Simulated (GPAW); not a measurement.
Set up this calculation in GPAW 26.7.0, as an ASE script.

```yaml
Task: equation of state
Functional: r2SCAN
Potentials_or_basis: GPAW PAW data sets (gpaw-data 1.2.1)
Cutoff: 600 eV
Basis: pw
k_mesh: 9 × 9 × 5
Occupations: fermi-dirac, width 0.05 eV
Spin: no spin polarisation
Ranks: 4
Maxiter: 150
Eos_scales: "[0.94, 0.96, 0.98, 1.0, 1.02, 1.04, 1.06]"
```

The system is MoRu.

```
Ru Mo
1.0
     2.77741    0.00000    0.00000
    -1.38871    2.40531    0.00000
     0.00000    0.00000    4.46371
Ru Mo
1 1
Direct
  0.33333 0.66667 0.50000
  0.66667 0.33333 0.00000
```

The cell comes from a database or a generator and needn't be the stable form of this composition.

These files were run (other wordings do the same):

run.py

```python
from ase import Atoms
from ase.eos import EquationOfState
from ase.io import Trajectory
from ase.units import GPa
from ase.parallel import parprint
from gpaw import GPAW, PW

atoms = Atoms(['Ru', 'Mo'],
              cell=[[2.777414796, 0.0, 0.0],
                    [-1.388707398, 2.4053117702, 0.0],
                    [0.0, 0.0, 4.463707]],
              scaled_positions=[[0.3333333333, 0.6666666667, 0.5],
                                [0.6666666667, 0.3333333333, 0.0]],
              pbc=True)

traj = Trajectory('eos.traj', 'w')
volumes, energies = [], []
for x in [0.94, 0.96, 0.98, 1.0, 1.02, 1.04, 1.06]:
    a = atoms.copy()
    a.set_cell(atoms.cell * x**(1 / 3), scale_atoms=True)
    calc = GPAW(mode=PW(600),
                xc='MGGA_X_R2SCAN+MGGA_C_R2SCAN',
                kpts={'size': (9, 9, 5), 'gamma': True},
                occupations={'name': 'fermi-dirac', 'width': 0.05},
                nbands=28,
                convergence={'density': 1e-05, 'energy': 1e-05},
                maxiter=150,
                txt=f'eos-{x:.2f}.txt')
    a.calc = calc
    energies.append(a.get_potential_energy(force_consistent=True))
    volumes.append(a.get_volume())
    p = -a.get_stress()[:3].mean() / GPa
    calc.write(f'eos-{x:.2f}.gpw')
    traj.write(a)
    parprint(f'{x:.2f} {volumes[-1]:10.4f} A^3 {energies[-1]:14.6f} eV {p:9.3f} GPa', flush=True)

v0, e0, B = EquationOfState(volumes, energies, eos='birchmurnaghan').fit()
parprint(f'V0 = {v0:.4f} A^3, E0 = {e0:.6f} eV, B0 = {B / GPa:.2f} GPa')
```

Potentials or basis: GPAW PAW data sets (gpaw-data 1.2.1), pw.

Command:

```sh
$ OMP_NUM_THREADS=1 mpirun -n 4 gpaw python run.py
```

It gave:

```json
{"Equilibrium volume": "14.58 Å³/atom (rough: see the caveat)", "Bulk modulus at fixed shape and positions": "291 GPa (rough)"}
```

Caveat: the cell was scaled at fixed shape and fractional positions, which overstates the stiffness of a crystal with free parameters, most of all of layers and chains; the PAW data sets were made with another functional, which shifts forces and pressure a little.

Wall time 100 s on 4 MPI ranks on Arm Neoverse V2, with other jobs on the host, peak memory 0.67 GiB a rank.
